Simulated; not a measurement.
# C2H5BO3: a spread of methods and bases, part 2 of 2

Gaussian basis; the settings change from run to run. The steps go on from the part before.

**9. revPBE/6-31G**

Set apart from the defaults: D3(BJ) with three-body dispersion.

in.yaml

```yaml
crystal:
  periodic: [false, false, false]
  atoms:
    - {symbol: C, position_ang: [-1.316555, -1.463266, 1.187325]}
    - {symbol: C, position_ang: [-0.691444, -0.818641, 0.216464]}
    - {symbol: O, position_ang: [0.154315, 0.215876, 0.473378]}
    - {symbol: B, position_ang: [0.806444, 0.897535, -0.523615]}
    - {symbol: O, position_ang: [1.638892, 1.922465, -0.184814]}
    - {symbol: O, position_ang: [0.625872, 0.556995, -1.828785]}
    - {symbol: H, position_ang: [-1.980669, -2.280442, 0.943911]}
    - {symbol: H, position_ang: [-1.180047, -1.192514, 2.226780]}
    - {symbol: H, position_ang: [-0.809559, -1.068246, -0.833271]}
    - {symbol: H, position_ang: [1.679502, 2.061618, 0.764055]}
    - {symbol: H, position_ang: [1.138648, 1.111420, -2.420728]}
basis:
  gaussian: {orbitals: 6-31G}
hamiltonian: {xc: {name: revPBE}, dispersion: d3bjatm}
output: {forces: true}
```

Started as:

```console
$ dft run in.yaml --threads 4 --pin off --events-out ev --progress --plain --max-ram 10444MiB
```

Output, shortened:

```text
Functional definition: revPBE
  name "revPBE"
  cite "Zhang & Yang, Phys. Rev. Lett. 80, 890 (1998) doi:10.1103/PhysRevLett.80.890"
  cite "Perdew, Burke & Ernzerhof, Phys. Rev. Lett. 77, 3865 (1996) doi:10.1103/PhysRevLett.77.3865"
[...]
765 factors; integrals over basis functions are off by at most 2.5e-4 eV
[...]
mean field -8970.32672495 eV, -329.6534268361 hartree, gradient 2.1e-5 eV, S^2 0.000000; 0 other end points of the search recorded, 0 dependent functions left out
[...]
reference -8970.32675554 eV, -329.6534279603 hartree; 23, 23 occupied and 41, 41 virtual orbitals, 765 factors
Total energy: -8970.80434203 eV, -329.6709789399 hartree
Atom 0 at    -1.316555    -1.463266     1.187325 Å, force    -0.505433    -0.525871     0.740447 eV/Å
Atom 1 at    -0.691444    -0.818641     0.216464 Å, force    -0.554488    -0.752518    -0.862358 eV/Å
Atom 2 at     0.154315     0.215876     0.473378 Å, force     0.508453     0.708208     1.035986 eV/Å
Atom 3 at     0.806444     0.897535    -0.523615 Å, force    -0.036044    -0.040819     0.017370 eV/Å
Atom 4 at     1.638892     1.922465    -0.184814 Å, force     0.682244     0.761573    -0.539042 eV/Å
Atom 5 at     0.625872     0.556995    -1.828785 Å, force    -0.575246    -0.743232    -0.595084 eV/Å
Atom 6 at    -1.980669    -2.280442     0.943911 Å, force    -0.242055    -0.288313     0.002476 eV/Å
Atom 7 at    -1.180047    -1.192514     2.226780 Å, force     0.006563     0.042495     0.337800 eV/Å
Atom 8 at    -0.809559    -1.068246    -0.833271 Å, force    -0.031528    -0.070065    -0.322519 eV/Å
Atom 9 at     1.679502     2.061618     0.764055 Å, force     0.234594     0.387435     1.123643 eV/Å
Atom 10 at     1.138648     1.111420    -2.420728 Å, force     0.512940     0.521107    -0.938719 eV/Å
Dipole moment:     0.110068     0.128317    -0.020048 e Å
```

Run time: 0.75 s. Hardware: 4 threads of Arm Neoverse V1, shared host.

Largest force 1.354 eV/Å, dipole 0.82 D.

**10. MP2/6-31G***

This run has atoms shaken by 0.03 Å, density fitting with cc-pVTZ-jkfit, finite nuclei, correlated electrons set to outside_noble_gas.

in.yaml

```yaml
crystal:
  periodic: [false, false, false]
  atoms:
    - {symbol: C, position_ang: [-1.313993, -1.494792, 1.193035]}
    - {symbol: C, position_ang: [-0.716080, -0.825924, 0.206435]}
    - {symbol: O, position_ang: [0.188143, 0.277599, 0.459852]}
    - {symbol: B, position_ang: [0.828100, 0.882867, -0.502378]}
    - {symbol: O, position_ang: [1.606848, 1.928693, -0.135060]}
    - {symbol: O, position_ang: [0.638588, 0.589882, -1.802786]}
    - {symbol: H, position_ang: [-2.001986, -2.291642, 0.911147]}
    - {symbol: H, position_ang: [-1.171923, -1.163941, 2.215583]}
    - {symbol: H, position_ang: [-0.803898, -1.072106, -0.821490]}
    - {symbol: H, position_ang: [1.635486, 2.066629, 0.723075]}
    - {symbol: H, position_ang: [1.134804, 1.084775, -2.440431]}
basis:
  gaussian: {orbitals: "6-31G*", fitting: {mean_field: cc-pVTZ-jkfit}, nuclear_model: gaussian}
hamiltonian: {xc: {name: HF}}
correlation: {method: mp2, electrons: outside_noble_gas}
output: {forces: true}
```

Same command.

Output, shortened:

```text
Functional definition: HF
  name "HF"
  cite "Fock, Z. Phys. 61, 126 (1930) doi:10.1007/BF01340294"
  parent pbe
[...]
624 factors; integrals over basis functions are off by at most 1.3e-1 eV
[...]
mean field -8926.26761323 eV, -328.0342843447 hartree, gradient 1.1e-6 eV, S^2 0.000000; 0 other end points of the search recorded, 0 dependent functions left out; unrestricted orbitals would lower it
[...]
6 core orbitals not correlated: weight in the atoms' cores, before any rotation towards them, 1.000 or more for the frozen orbitals, at most 0.000 for the correlated occupied ones
reference -8926.26761323 eV, -328.0342843447 hartree; 17, 17 occupied and 77, 77 virtual orbitals, 624 factors
second order -23.11758228 eV of doubles, -0.00000000 eV of singles
[...]
Total energy: -8949.38519551 eV, -328.8838398237 hartree
[...]
Atom 1 at    -0.716080    -0.825924     0.206435 Å, force     1.387570     1.353849     0.863072 eV/Å
Atom 2 at     0.188143     0.277599     0.459852 Å, force    -3.321899    -3.815822     2.616958 eV/Å
Atom 3 at     0.828100     0.882867    -0.502378 Å, force     1.066673     1.927851    -1.591730 eV/Å
Atom 4 at     1.606848     1.928693    -0.135060 Å, force     0.827217    -0.165308    -7.150755 eV/Å
Atom 5 at     0.638588     0.589882    -1.802786 Å, force    -0.865857    -1.383967    -0.617650 eV/Å
Atom 6 at    -2.001986    -2.291642     0.911147 Å, force     0.198002     0.135514     0.355761 eV/Å
Atom 7 at    -1.171923    -1.163941     2.215583 Å, force    -0.158422    -0.311121     0.073749 eV/Å
Atom 8 at    -0.803898    -1.072106    -0.821490 Å, force    -0.088880    -0.110718    -0.933188 eV/Å
Atom 9 at     1.635486     2.066629     0.723075 Å, force     0.192411     1.067517     7.117752 eV/Å
Atom 10 at     1.134804     1.084775    -2.440431 Å, force     0.681399     0.744011    -0.441086 eV/Å
Dipole moment:    -0.002782    -0.040696    -0.015533 e Å
```

Run time: 0.75 s. Hardware: 4 threads of Arm Neoverse V1, shared host.

Largest force 7.200 eV/Å, dipole 0.21 D.

**11. All runs side by side**

| level | charge | multiplicity | geometry | functions | energy (eV) | time |
| --- | --- | --- | --- | --- | --- | --- |
| PBE/cc-pVDZ | 0 | 1 | relaxed | 109 | -8966.488 | 1.1 s |
| wB97X-V/cc-pVTZ-DK | 0 | 1 | shaken | 250 | -8979.495 | 9 s |
| B97/def2-TZVPP | 0 | 1 | relaxed | 256 | -8977.260 | 6.5 s |
| BHLYP/def2-SVPD | 0 | 1 | shaken | 169 | -8963.872 | 3.1 s |
| B3LYP/STO-3G | 0 | 1 | relaxed | 35 | -8855.534 | 0.6 s |
| B97/pcseg-2 | -1 | 2 | relaxed | 250 | -8975.393 | 54 s |
| MP2/def2-TZVPP | 1 | 2 | shaken, point charge | 256 | -8941.586 | 9.5 s |
| revPBE/6-31G | 0 | 1 | relaxed | 64 | -8970.804 | 0.75 s |
| MP2/6-31G* | 0 | 1 | shaken | 100 | -8949.385 | 0.75 s |

**12. Summary of results**

What follows sums up all 2 parts.

| quantity | value |
| --- | --- |
| runs | 9 |
| quickest | B3LYP/STO-3G, 0.6 s |
| slowest | B97/pcseg-2, 54 s |
| spread of total energies, same state and geometry | 121.7 eV |
| dipole, same state and geometry | 0.80 to 1.22 D |

What this shows: B97/pcseg-2 took 90 times as long as B3LYP/STO-3G. The jobs differ in tasks and options as well as level. Total energies at one charge and spin differ by 122 eV between levels, so only differences within one level mean anything. At the PBE0-D4/def2-TZVP geometry and in the same state, runs without warnings or point charges leave forces up to 3.21 eV/Å (B3LYP/STO-3G), against 15.8 eV/Å where the atoms were moved. At that geometry and state the dipole changes by 52 % between the lowest and highest value.
